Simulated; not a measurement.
# LiC6: structure types compared, part 3 of 4

2 trial structures of LiC6 are relaxed, then compared.

DFT PBE, scalar-relativistic, plane waves, PAW. Earlier steps stand in the parts before.

### Step 5. A first look at the start (candidate B)

input.yaml

```yaml
crystal:
  lattice:
    - [3.9051403774, 0.0, 0.0]
    - [0.0, 3.9051403774, 0.0]
    - [0.0, 0.0, 3.9051403774]
  atoms:
    - { symbol: Li, position: [0.0, 0.0, 0.0] }
    - { symbol: C, position: [0.5, 0.5, 0.2] }
    - { symbol: C, position: [0.5, 0.5, 0.8] }
    - { symbol: C, position: [0.2, 0.5, 0.5] }
    - { symbol: C, position: [0.8, 0.5, 0.5] }
    - { symbol: C, position: [0.5, 0.2, 0.5] }
    - { symbol: C, position: [0.5, 0.8, 0.5] }
basis:
  ecutwfc: 420
kpoints:
  mp_grid: { grid: [6, 6, 6] }
hamiltonian:
  xc: pbe
scf:
  occupations: { method: gaussian, width: 0.1 }
  lower_state_search: "off"
output:
  forces: true
  stress: true
  eigenvalues: true
```

Run with:

```console
$ dft run input.yaml --threads 1 --pin off --max-ram 2560MiB --backend cpu --events-out ev --progress --plain --runs-dir out
```

What it wrote, shortened:

```text
[...]
SCF converged after 6 iterations
Free energy (F): -1693.375314 eV
[...]
E sigma→0 (E₀):  -1693.372110 eV
Entropy (-TS):   -0.006408 eV (-0.915 meV/atom)
Fermi energy:    9.966296 eV
[...]
--- Forces (eV/Å), atoms counted from 1 ---
  atom   1  Li    -0.00000000    -0.00000000    -0.00000000
  atom   2  C     -0.00000000    -0.00000000    -6.87914104
  atom   3  C     -0.00000000    -0.00000000     6.87914104
[...]
--- Stress (GPa, compression-positive) ---
      -14.226869       0.000000       0.000000
        0.000000     -14.226869       0.000000
       -0.000000       0.000000     -14.226869
  P = ⅓ Tr σ = -14.2269 GPa (-142.269 kbar)
--- Band table (eV; the first three rows and the last of 20) ---
  k-point 0: bands = ["-39.2230", "-14.5810", "-4.8661", "-4.8661", "-4.8661", "-3.8375", "-3.4121", "-3.4121", "3.5279", "3.5279", "3.5279", "7.4085", "7.4085", "7.4085", "10.9755", "10.9755", "10.9755", "11.7030", "15.1027", "15.1027"]
[...]
```

Wall time 2.5 s (1 thread of Intel Xeon Platinum 8488C (Sapphire Rapids), shared host); peak memory 0.34 GiB.

The probe gives pressure -14.2 GPa, largest force 6.88 eV/Å, gap on this mesh none (metal). With stress or forces this large, a rough relaxation on a coarse mesh goes ahead of the careful one.

### Step 6. Rough relaxation on the coarse mesh (candidate B)

Changes to input.yaml since step 5:

```diff
@@ -16,3 +16,3 @@
 kpoints:
-  mp_grid: { grid: [6, 6, 6] }
+  mp_grid: { grid: [4, 4, 4] }
 hamiltonian:
@@ -26 +26,6 @@
   eigenvalues: true
+relax:
+  adjacent_minimum: "off"
+  f_tol: 0.04
+  max_steps: 70
+  cell: { stress_tol: 0.4 }
```

Run with:

```console
$ dft run input.yaml --threads 1 --pin off --max-ram 2560MiB --backend cpu --events-out ev --progress --plain --runs-dir out
```

What it wrote:

```text
Warning: RAYON_NUM_THREADS=1 ignored (pool sized by the plan → 1); use --threads N
[... 9 set-up lines as earlier in the session ...]
Crystal: 7 atoms, lattice volume = 59.554 Å³
Basis set: ecut = 420 eV, 1189 PW (Γ), exchange–correlation on 54×54×54 points (8 copies of the dense FFT grid, shifted against one another)
Bands: 21, of which v1, the nominal top of the filled ones, is band 14 counted from 1 (13 counted from 0)
Symmetry: 48 space group operations
Space group: Pm-3m (ITA 221), of the structure as read, at distance tolerance 3.9e-5 Å
k-points: 10 of 64
[... 8 set-up lines as earlier in the session ...]
SCF iter   1: F=—  HF=-1693.101038 eV  |F-HF|=—  |Δ(HF+E_count)|=         —  Δρ=9.22e-3  dr2=2.92e-2  ethr=1.77e-3  ⟨swp⟩=4.9  Hψ=1004  notcnv=0
preconditioner: auto → Resta (q_TF=auto, 2.391 Å⁻¹)  ε∞=4.5  [insulator: Δε(μ)=0.223 eV  Ē_g=12.366 eV  σ=0.100 eV  W_gap=0.77  n_scr=18 (ndim 8)  ℏωp=23.1 eV  f_vac=0.000  D(μ)=3.08/eV (n_scr^D=26)  ε∞_Penn≈4.5]
SCF iter   2: F=—  HF=-1693.103798 eV  |F-HF|=—  |Δ(HF+E_count)|=   2.76e-3  Δρ=5.31e-3  dr2=9.14e-3  ethr=1.08e-4  ⟨swp⟩=1.0  Hψ=290  notcnv=0  defer=1
SCF iter   3: F=—  HF=-1693.106081 eV  |F-HF|=—  |Δ(HF+E_count)|=   2.28e-3  Δρ=4.52e-4  dr2=1.00e-4  ethr=3.38e-5  ⟨swp⟩=2.6  Hψ=290  notcnv=0  defer=1
SCF iter   4: F=—  HF=-1693.106141 eV  |F-HF|=—  |Δ(HF+E_count)|=   5.91e-5  Δρ=1.10e-4  dr2=6.16e-6  ethr=3.72e-7  ⟨swp⟩=2.5  Hψ=319  notcnv=0  defer=1
SCF iter   5: F=—  HF=-1693.106064 eV  |F-HF|=—  |Δ(HF+E_count)|=   7.67e-5  Δρ=1.68e-5  dr2=1.21e-7  ethr=2.28e-8  ⟨swp⟩=2.4  Hψ=319  notcnv=0  defer=1
SCF iter   6: F=-1693.106064 eV  HF=-1693.106064 eV  |F-HF|=2.50e-9  |Δ(HF+E_count)|=   3.37e-7  Δρ=1.83e-6  dr2=1.05e-9  ethr=3.70e-10  ⟨swp⟩=8.2  Hψ=894  notcnv=0
SCF 1 converged in 6 iterations: F = -1693.106064 eV  dr2 = 1.05e-9
relax step   1: F+E_penalty+E_count = -1693.10606418 eV  Δ(F+E_penalty+E_count) = +0.000e0 eV  max|allowed force component| = 7.099e0 eV/Å  Δτ_max = 0.0000 Å  P = -14.549 GPa  Ω = 59.554 Å³  (6 SCF iters, dr2 threshold 1.00e-7 eV, accepted)
Crystal: 7 atoms, lattice volume = 54.528 Å³
Basis set: ecut = 420 eV, 1045 PW (Γ), exchange–correlation on 54×54×54 points (8 copies of the dense FFT grid, shifted against one another)
[... 2 set-up lines as earlier in the session ...]
iter 1 solved again at ethr=1.35e-3 eV; its pass at ethr=3.10e-3 eV (dr2=3.65e-1 eV) is discarded
SCF iter   1: F=—  HF=-1695.219786 eV  |F-HF|=—  |Δ(HF+E_count)|=         —  Δρ=2.84e-2  dr2=3.66e-1  ethr=1.35e-3  ⟨swp⟩=1.0  Hψ=1323  notcnv=0
preconditioner: auto → Resta (q_TF=auto, 2.427 Å⁻¹)  ε∞=4.1  [insulator: Δε(μ)=0.428 eV  Ē_g=14.287 eV  σ=0.100 eV  W_gap=0.58  n_scr=18 (ndim 8)  ℏωp=25.1 eV  f_vac=0.000  D(μ)=2.07/eV (n_scr^D=18)  ε∞_Penn≈4.1]
SCF iter   2: F=—  HF=-1695.100159 eV  |F-HF|=—  |Δ(HF+E_count)|=   1.20e-1  Δρ=1.34e-2  dr2=8.58e-2  ethr=1.35e-3  ⟨swp⟩=2.5  Hψ=343  notcnv=0
SCF iter   3: F=—  HF=-1695.064446 eV  |F-HF|=—  |Δ(HF+E_count)|=   3.57e-2  Δρ=1.16e-3  dr2=8.03e-4  ethr=3.18e-4  ⟨swp⟩=2.0  Hψ=393  notcnv=0
SCF iter   4: F=—  HF=-1695.064491 eV  |F-HF|=—  |Δ(HF+E_count)|=   4.49e-5  Δρ=1.91e-4  dr2=3.65e-5  ethr=2.97e-6  ⟨swp⟩=2.4  Hψ=347  notcnv=0
SCF iter   5: F=—  HF=-1695.064451 eV  |F-HF|=—  |Δ(HF+E_count)|=   4.06e-5  Δρ=4.69e-5  dr2=1.43e-6  ethr=1.35e-7  ⟨swp⟩=2.8  Hψ=331  notcnv=0
SCF iter   6: F=-1695.064451 eV  HF=-1695.064451 eV  |F-HF|=2.96e-8  |Δ(HF+E_count)|=   5.24e-7  Δρ=9.57e-6  dr2=5.00e-8  ethr=2.59e-9  ⟨swp⟩=7.6  Hψ=936  notcnv=0
SCF 2 converged in 6 iterations: F = -1695.064451 eV  dr2 = 5.00e-8
relax step   2: F+E_penalty+E_count = -1695.06445111 eV  Δ(F+E_penalty+E_count) = -1.958e0 eV  max|allowed force component| = 4.260e0 eV/Å  Δτ_max = 0.0481 Å  P = +0.327 GPa  Ω = 54.528 Å³  energy of the carried Pulay correction = +2.010e-2 eV  (6 SCF iters, dr2 threshold 7.00e-7 eV, accepted)
Crystal: 7 atoms, lattice volume = 53.480 Å³
Basis set: ecut = 420 eV, 1021 PW (Γ), exchange–correlation on 54×54×54 points (8 copies of the dense FFT grid, shifted against one another)
iter 1 solved again at ethr=1.98e-3 eV; its pass at ethr=3.10e-3 eV (dr2=5.35e-1 eV) is discarded
SCF iter   1: F=—  HF=-1695.806581 eV  |F-HF|=—  |Δ(HF+E_count)|=         —  Δρ=3.73e-2  dr2=5.42e-1  ethr=1.98e-3  ⟨swp⟩=1.0  Hψ=1249  notcnv=0
preconditioner: auto → Resta (q_TF=auto, 2.435 Å⁻¹)  ε∞=4.2  [insulator: Δε(μ)=0.415 eV  Ē_g=14.212 eV  σ=0.100 eV  W_gap=0.69  n_scr=18 (ndim 8)  ℏωp=25.4 eV  f_vac=0.000  D(μ)=3.65/eV (n_scr^D=32)  ε∞_Penn≈4.2]
SCF iter   2: F=—  HF=-1695.622050 eV  |F-HF|=—  |Δ(HF+E_count)|=   1.85e-1  Δρ=1.73e-2  dr2=1.12e-1  ethr=1.98e-3  ⟨swp⟩=2.8  Hψ=350  notcnv=0
SCF iter   3: F=—  HF=-1695.574132 eV  |F-HF|=—  |Δ(HF+E_count)|=   4.79e-2  Δρ=1.11e-3  dr2=4.10e-4  ethr=4.16e-4  ⟨swp⟩=2.0  Hψ=389  notcnv=0
SCF iter   4: F=—  HF=-1695.574171 eV  |F-HF|=—  |Δ(HF+E_count)|=   3.86e-5  Δρ=1.52e-4  dr2=1.39e-5  ethr=1.52e-6  ⟨swp⟩=2.0  Hψ=330  notcnv=0
SCF iter   5: F=—  HF=-1695.574178 eV  |F-HF|=—  |Δ(HF+E_count)|=   7.52e-6  Δρ=4.15e-5  dr2=1.14e-6  ethr=2.59e-9  ⟨swp⟩=7.2  Hψ=1092  notcnv=0
SCF iter   6: F=-1695.574179 eV  HF=-1695.574179 eV  |F-HF|=5.54e-9  |Δ(HF+E_count)|=   8.95e-7  Δρ=5.85e-6  dr2=1.41e-8  ethr=2.59e-9  ⟨swp⟩=5.0  Hψ=830  notcnv=0
SCF 3 converged in 6 iterations: F = -1695.574179 eV  dr2 = 1.41e-8
relax step   3: F+E_penalty+E_count = -1695.57417903 eV  Δ(F+E_penalty+E_count) = -5.097e-1 eV  max|allowed force component| = 1.593e0 eV/Å  Δτ_max = 0.0608 Å  P = +15.264 GPa  Ω = 53.480 Å³  energy of the carried Pulay correction = +2.451e-2 eV  (6 SCF iters, dr2 threshold 7.00e-7 eV, accepted)
Crystal: 7 atoms, lattice volume = 55.990 Å³
iter 1 solved again at ethr=4.01e-4 eV; its pass at ethr=3.10e-3 eV (dr2=1.08e-1 eV) is discarded
SCF iter   1: F=—  HF=-1695.766548 eV  |F-HF|=—  |Δ(HF+E_count)|=         —  Δρ=1.42e-2  dr2=1.08e-1  ethr=4.01e-4  ⟨swp⟩=1.1  Hψ=1174  notcnv=0
preconditioner: auto → Resta (q_TF=auto, 2.416 Å⁻¹)  ε∞=4.3  [insulator: Δε(μ)=0.596 eV  Ē_g=13.645 eV  σ=0.100 eV  W_gap=0.68  n_scr=18 (ndim 8)  ℏωp=24.8 eV  f_vac=0.000  D(μ)=3.64/eV (n_scr^D=32)  ε∞_Penn≈4.3]
SCF iter   2: F=—  HF=-1695.731386 eV  |F-HF|=—  |Δ(HF+E_count)|=   3.52e-2  Δρ=6.49e-3  dr2=2.41e-2  ethr=3.99e-4  ⟨swp⟩=1.7  Hψ=288  notcnv=0
SCF iter   3: F=—  HF=-1695.721444 eV  |F-HF|=—  |Δ(HF+E_count)|=   9.94e-3  Δρ=6.16e-4  dr2=2.25e-4  ethr=8.93e-5  ⟨swp⟩=2.0  Hψ=322  notcnv=0
SCF iter   4: F=—  HF=-1695.721382 eV  |F-HF|=—  |Δ(HF+E_count)|=   6.18e-5  Δρ=9.43e-5  dr2=7.02e-6  ethr=8.33e-7  ⟨swp⟩=2.6  Hψ=336  notcnv=0
SCF iter   5: F=-1695.721384 eV  HF=-1695.721384 eV  |F-HF|=1.23e-7  |Δ(HF+E_count)|=   1.34e-6  Δρ=2.58e-5  dr2=5.15e-7  ethr=2.59e-9  ⟨swp⟩=7.2  Hψ=1046  notcnv=0
SCF 4 converged in 5 iterations: F = -1695.721384 eV  dr2 = 5.15e-7
relax step   4: F+E_penalty+E_count = -1695.72138374 eV  Δ(F+E_penalty+E_count) = -1.472e-1 eV  max|allowed force component| = 3.413e-1 eV/Å  Δτ_max = 0.0104 Å  P = +0.944 GPa  Ω = 55.990 Å³  energy of the carried Pulay correction = +1.407e-2 eV  (5 SCF iters, dr2 threshold 7.00e-7 eV, accepted)
Crystal: 7 atoms, lattice volume = 56.438 Å³
Basis set: ecut = 420 eV, 1141 PW (Γ), exchange–correlation on 54×54×54 points (8 copies of the dense FFT grid, shifted against one another)
iter 1 solved again at ethr=4.47e-6 eV; its pass at ethr=3.10e-3 eV (dr2=1.21e-3 eV) is discarded
SCF iter   1: F=—  HF=-1695.726208 eV  |F-HF|=—  |Δ(HF+E_count)|=         —  Δρ=1.64e-3  dr2=1.23e-3  ethr=4.47e-6  ⟨swp⟩=2.2  Hψ=1131  notcnv=0
preconditioner: auto → Resta (q_TF=auto, 2.413 Å⁻¹)  ε∞=4.3  [insulator: Δε(μ)=0.556 eV  Ē_g=13.608 eV  σ=0.100 eV  W_gap=0.65  n_scr=18 (ndim 8)  ℏωp=24.7 eV  f_vac=0.000  D(μ)=3.60/eV (n_scr^D=32)  ε∞_Penn≈4.3]
SCF iter   2: F=—  HF=-1695.725871 eV  |F-HF|=—  |Δ(HF+E_count)|=   3.37e-4  Δρ=7.88e-4  dr2=2.65e-4  ethr=4.47e-6  ⟨swp⟩=2.0  Hψ=304  notcnv=0
SCF iter   3: F=—  HF=-1695.725700 eV  |F-HF|=—  |Δ(HF+E_count)|=   1.71e-4  Δρ=5.69e-5  dr2=1.04e-6  ethr=9.80e-7  ⟨swp⟩=2.0  Hψ=305  notcnv=0
SCF iter   4: F=-1695.725701 eV  HF=-1695.725701 eV  |F-HF|=1.07e-8  |Δ(HF+E_count)|=   4.89e-7  Δρ=5.69e-6  dr2=1.65e-8  ethr=2.59e-9  ⟨swp⟩=6.3  Hψ=941  notcnv=0
SCF 5 converged in 4 iterations: F = -1695.725701 eV  dr2 = 1.65e-8
relax step   5: F+E_penalty+E_count = -1695.72570070 eV  Δ(F+E_penalty+E_count) = -4.317e-3 eV  max|allowed force component| = 5.549e-2 eV/Å  Δτ_max = 0.0040 Å  P = +0.153 GPa  Ω = 56.438 Å³  energy of the carried Pulay correction = +1.226e-2 eV  (4 SCF iters, dr2 threshold 7.00e-7 eV, accepted)
Crystal: 7 atoms, lattice volume = 56.510 Å³
iter 1 solved again at ethr=1.49e-7 eV; its pass at ethr=3.10e-3 eV (dr2=4.03e-5 eV) is discarded
SCF iter   1: F=—  HF=-1695.725674 eV  |F-HF|=—  |Δ(HF+E_count)|=         —  Δρ=3.15e-4  dr2=4.22e-5  ethr=1.49e-7  ⟨swp⟩=2.2  Hψ=1076  notcnv=0
preconditioner: auto → Resta (q_TF=auto, 2.412 Å⁻¹)  ε∞=4.3  [insulator: Δε(μ)=0.547 eV  Ē_g=13.592 eV  σ=0.100 eV  W_gap=0.64  n_scr=18 (ndim 8)  ℏωp=24.7 eV  f_vac=0.000  D(μ)=3.58/eV (n_scr^D=32)  ε∞_Penn≈4.3]
SCF iter   2: F=—  HF=-1695.725581 eV  |F-HF|=—  |Δ(HF+E_count)|=   9.26e-5  Δρ=1.51e-4  dr2=9.09e-6  ethr=1.49e-7  ⟨swp⟩=2.0  Hψ=305  notcnv=0
SCF iter   3: F=-1695.725578 eV  HF=-1695.725578 eV  |F-HF|=2.11e-8  |Δ(HF+E_count)|=   3.02e-6  Δρ=1.08e-5  dr2=3.95e-8  ethr=7.13e-10  ⟨swp⟩=3.5  Hψ=840  notcnv=0
SCF 6 converged in 3 iterations: F = -1695.725578 eV  dr2 = 3.95e-8
relax step   6: F+E_penalty+E_count = -1695.72557807 eV  Δ(F+E_penalty+E_count) = +1.226e-4 eV  max|allowed force component| = 2.498e-3 eV/Å  Δτ_max = 0.0008 Å  P = +0.067 GPa  Ω = 56.510 Å³  energy of the carried Pulay correction = +1.197e-2 eV  (3 SCF iters, dr2 threshold 1.92e-7 eV, accepted)
[... 1 set-up line as earlier in the session ...]
iter 1 solved again at ethr=4.20e-8 eV; its pass at ethr=3.10e-3 eV (dr2=1.13e-5 eV) is discarded
SCF iter   1: F=—  HF=-1695.716802 eV  |F-HF|=—  |Δ(HF+E_count)|=         —  Δρ=2.83e-4  dr2=6.48e-6  ethr=4.20e-8  ⟨swp⟩=3.1  Hψ=1533  notcnv=0
preconditioner: auto → Resta (q_TF=auto, 2.412 Å⁻¹)  ε∞=4.3  [insulator: Δε(μ)=0.548 eV  Ē_g=13.592 eV  σ=0.100 eV  W_gap=0.64  n_scr=18 (ndim 8)  ℏωp=24.7 eV  f_vac=0.000  D(μ)=3.58/eV (n_scr^D=32)  ε∞_Penn≈4.3]
SCF iter   2: F=—  HF=-1695.716734 eV  |F-HF|=—  |Δ(HF+E_count)|=   6.82e-5  Δρ=1.49e-4  dr2=1.65e-6  ethr=2.40e-8  ⟨swp⟩=2.2  Hψ=341  notcnv=0
SCF iter   3: F=—  HF=-1695.716735 eV  |F-HF|=—  |Δ(HF+E_count)|=   7.75e-7  Δρ=7.78e-6  dr2=9.05e-9  ethr=6.10e-9  ⟨swp⟩=2.0  Hψ=336  notcnv=0
SCF iter   4: F=-1695.716735 eV  HF=-1695.716735 eV  |F-HF|=4.46e-11  |Δ(HF+E_count)|=   1.41e-8  Δρ=3.88e-7  dr2=1.22e-10  ethr=1.66e-11  ⟨swp⟩=4.9  Hψ=690  notcnv=0
SCF 7 converged in 4 iterations: F = -1695.716735 eV  dr2 = 1.22e-10
relax step   7: F+E_penalty+E_count = -1695.71673499 eV  Δ(F+E_penalty+E_count) = +8.843e-3 eV  max|allowed force component| = 1.050e-3 eV/Å  Δτ_max = 0.0000 Å  P = -0.182 GPa  Ω = 56.510 Å³  stress off target by 1.82e-1 GPa  SCF on the basis re-selected at this cell (its energy is not comparable with the rows above)  (4 SCF iters)
basis re-selected at this cell: Δ(F+E_penalty+E_count) = +8.843e-3 eV, ΔP = -0.250 GPa vs the last step (what re-selecting the basis moved, of the pressure what is left beyond the Pulay correction that the steps carried, after the strain that the cell walked since its last selection, with what the two solves' SCF thresholds leave and, on support functions, any second-order correction that the steps lacked; it is no measure of the basis error at this ecutwfc). This SCF's stress stands 1.82e-1 GPa from its target on what of the cell is left free (relax.cell.stress_tol is 4.00e-1 GPa) and its largest allowed force component is 1.05e-3 eV/Å (relax.f_tol is 4.00e-2 eV/Å): within both
SCF converged after 4 iterations
Free energy (F): -1695.716735 eV
Harris-Foulkes:  -1695.716735 eV  (|F-HF|=4.46e-11)
Internal energy: -1695.698843 eV  (E = F + TS)
E sigma→0 (E₀):  -1695.707789 eV
Entropy (-TS):   -0.017892 eV (-2.556 meV/atom)
Fermi energy:    10.247475 eV
--- Per-component energies (eV) ---
  E_band       = -80.788541
  E_kinetic    = 562.944894
  E_local      = -870.967240  (includes V_loc(G=0)·N_el)
  E_nonlocal   = 125.775029
  E_hartree    = 260.400954
  E_xc         = -296.447550
  E_vxc        = -367.969956  (∫ρ·V_xc dr)
  E_paw        = -615.244614  (= ΣΔE_a)
  E_vpaw       = -51.373471  (= ΣTr[D̂ρ^β])
  E_aug_tail   = 0.000085  (compensation charges beyond the density's cutoff)
  E_ewald      = -862.160401
  E_smearing   = -0.017892  (= −TS)
  E_closure    = -0.000000  (closes the sum)
  Σ components = -1695.716735   (vs F -1695.716735, Δ=0.00e0)
--- Forces (eV/Å), atoms counted from 1 ---
  atom   1  Li     0.00000000    -0.00000000    -0.00000000
  atom   2  C      0.00000000    -0.00000000     0.00105047
  atom   3  C     -0.00000000     0.00000000    -0.00105047
  atom   4  C      0.00105047    -0.00000000     0.00000000
  atom   5  C     -0.00105047     0.00000000    -0.00000000
  atom   6  C      0.00000000     0.00105047     0.00000000
  atom   7  C     -0.00000000    -0.00105047    -0.00000000
  max |Σ_I F_I| component: 4.85e-17 eV/Å
--- Stress (GPa, compression-positive) ---
       -0.182300      -0.000000      -0.000000
       -0.000000      -0.182300       0.000000
       -0.000000       0.000000      -0.182300
  P = ⅓ Tr σ = -0.1823 GPa (-1.823 kbar)
--- Band table (eV; the first three rows and the last of 10) ---
  k-point 0: bands = ["-38.9394", "-12.1569", "-4.8759", "-4.8759", "-3.4315", "-2.9302", "-2.9302", "-2.9302", "6.1525", "6.1525", "6.1525", "6.7479", "6.7479", "6.7479", "10.4258", "10.4258", "10.4258", "11.7380", "14.0093", "14.0093", "18.6400"]
  k-point 1: bands = ["-38.9392", "-11.9066", "-6.4539", "-4.8323", "-3.8109", "-2.6467", "-2.6467", "-0.6339", "3.7631", "3.7631", "6.2021", "6.2923", "8.1691", "8.1691", "9.6640", "12.4485", "12.4485", "12.6074", "13.4249", "14.6149", "16.7349"]
  k-point 2: bands = ["-38.9390", "-11.5896", "-7.5258", "-4.7876", "-3.8067", "-2.2898", "-2.2898", "0.7837", "2.4970", "2.4970", "5.8939", "6.2528", "8.5185", "8.5185", "9.7242", "11.6224", "13.2720", "15.1014", "15.9618", "15.9618", "16.2893"]
  k-point 9: bands = ["-38.9383", "-10.2875", "-6.9718", "-6.9718", "-6.9718", "0.1302", "0.1302", "0.1302", "2.1532", "2.1532", "2.1532", "10.8135", "10.8135", "10.8135", "11.4346", "11.4346", "12.2531", "14.3189", "14.3189", "14.3189", "15.6193"]
--- Relaxed structure (6 steps of the walk, 6 accepted, 1 SCFs on fresh bases) ---
  F+E_penalty+E_count = -1695.71673499 eV   max|allowed force component| = 1.050e-3 eV/Å   (the final SCF, on the basis selected at the relaxed cell)
  cell:  # Å, volume = 56.5097 Å³
    - [3.8374351466504746, 8.907425992790964e-34, -1.2438297557500897e-34]
    - [1.917905236285622e-33, 3.837435146650474, 0.0]
    - [-1.6651269310847974e-33, 0.0, 3.8374351466504746]
  atoms:
    - { symbol: Li, position: [-9.518901325267593e-19, 8.24971448189851e-19, 5.07674737347599e-19] }
    - { symbol: C, position: [0.5, 0.5, 0.17355744188035532] }
    - { symbol: C, position: [0.5, 0.5, 0.8264425581196448] }
    - { symbol: C, position: [0.17355744188035527, 0.5, 0.5] }
    - { symbol: C, position: [0.8264425581196448, 0.5, 0.5] }
    - { symbol: C, position: [0.5, 0.17355744188035532, 0.5] }
    - { symbol: C, position: [0.5, 0.8264425581196448, 0.5] }
```

Run time: 8.4 s. Hardware: 1 thread of Intel Xeon Platinum 8488C (Sapphire Rapids), shared host; peak memory 0.33 GiB.

The steps of the relaxation:

| step | energy from step 1 (eV/cell) | largest force component (eV/Å) | pressure (GPa) | volume (Å³) |
| --- | --- | --- | --- | --- |
| 1 | 0.0000 | 7.0989 | -14.55 | 59.55 |
| 2 | -1.9584 | 4.2603 | 0.33 | 54.53 |
| 3 | -2.4681 | 1.5933 | 15.26 | 53.48 |
| 4 | -2.6153 | 0.3413 | 0.94 | 55.99 |
| 5 | -2.6196 | 0.0555 | 0.15 | 56.44 |
| 6 | -2.6195 | 0.0025 | 0.07 | 56.51 |
| 7 | -2.6107 | 0.0010 | -0.18 | 56.51 |

Step 1 is the start. Step 7 repeats the geometry before it on a plane-wave basis chosen anew for that cell, so its energy need not be comparable with the rows above.

|  | before | after | change |
| --- | --- | --- | --- |
| a (Å) | 3.905 | 3.837 | -1.7 % |
| b (Å) | 3.905 | 3.837 | -1.7 % |
| c (Å) | 3.905 | 3.837 | -1.7 % |
| volume (Å³/atom) | 8.51 | 8.07 | -5.1 % |
| shortest distance (Å) | 1.562 | 1.332 | -14.7 % |
| space group (0.01 Å) | Pm-3m | Pm-3m | same |

The run keeps the 48 symmetry operations of the start, so it could not have lowered the symmetry.

[end of part 3 of 4]
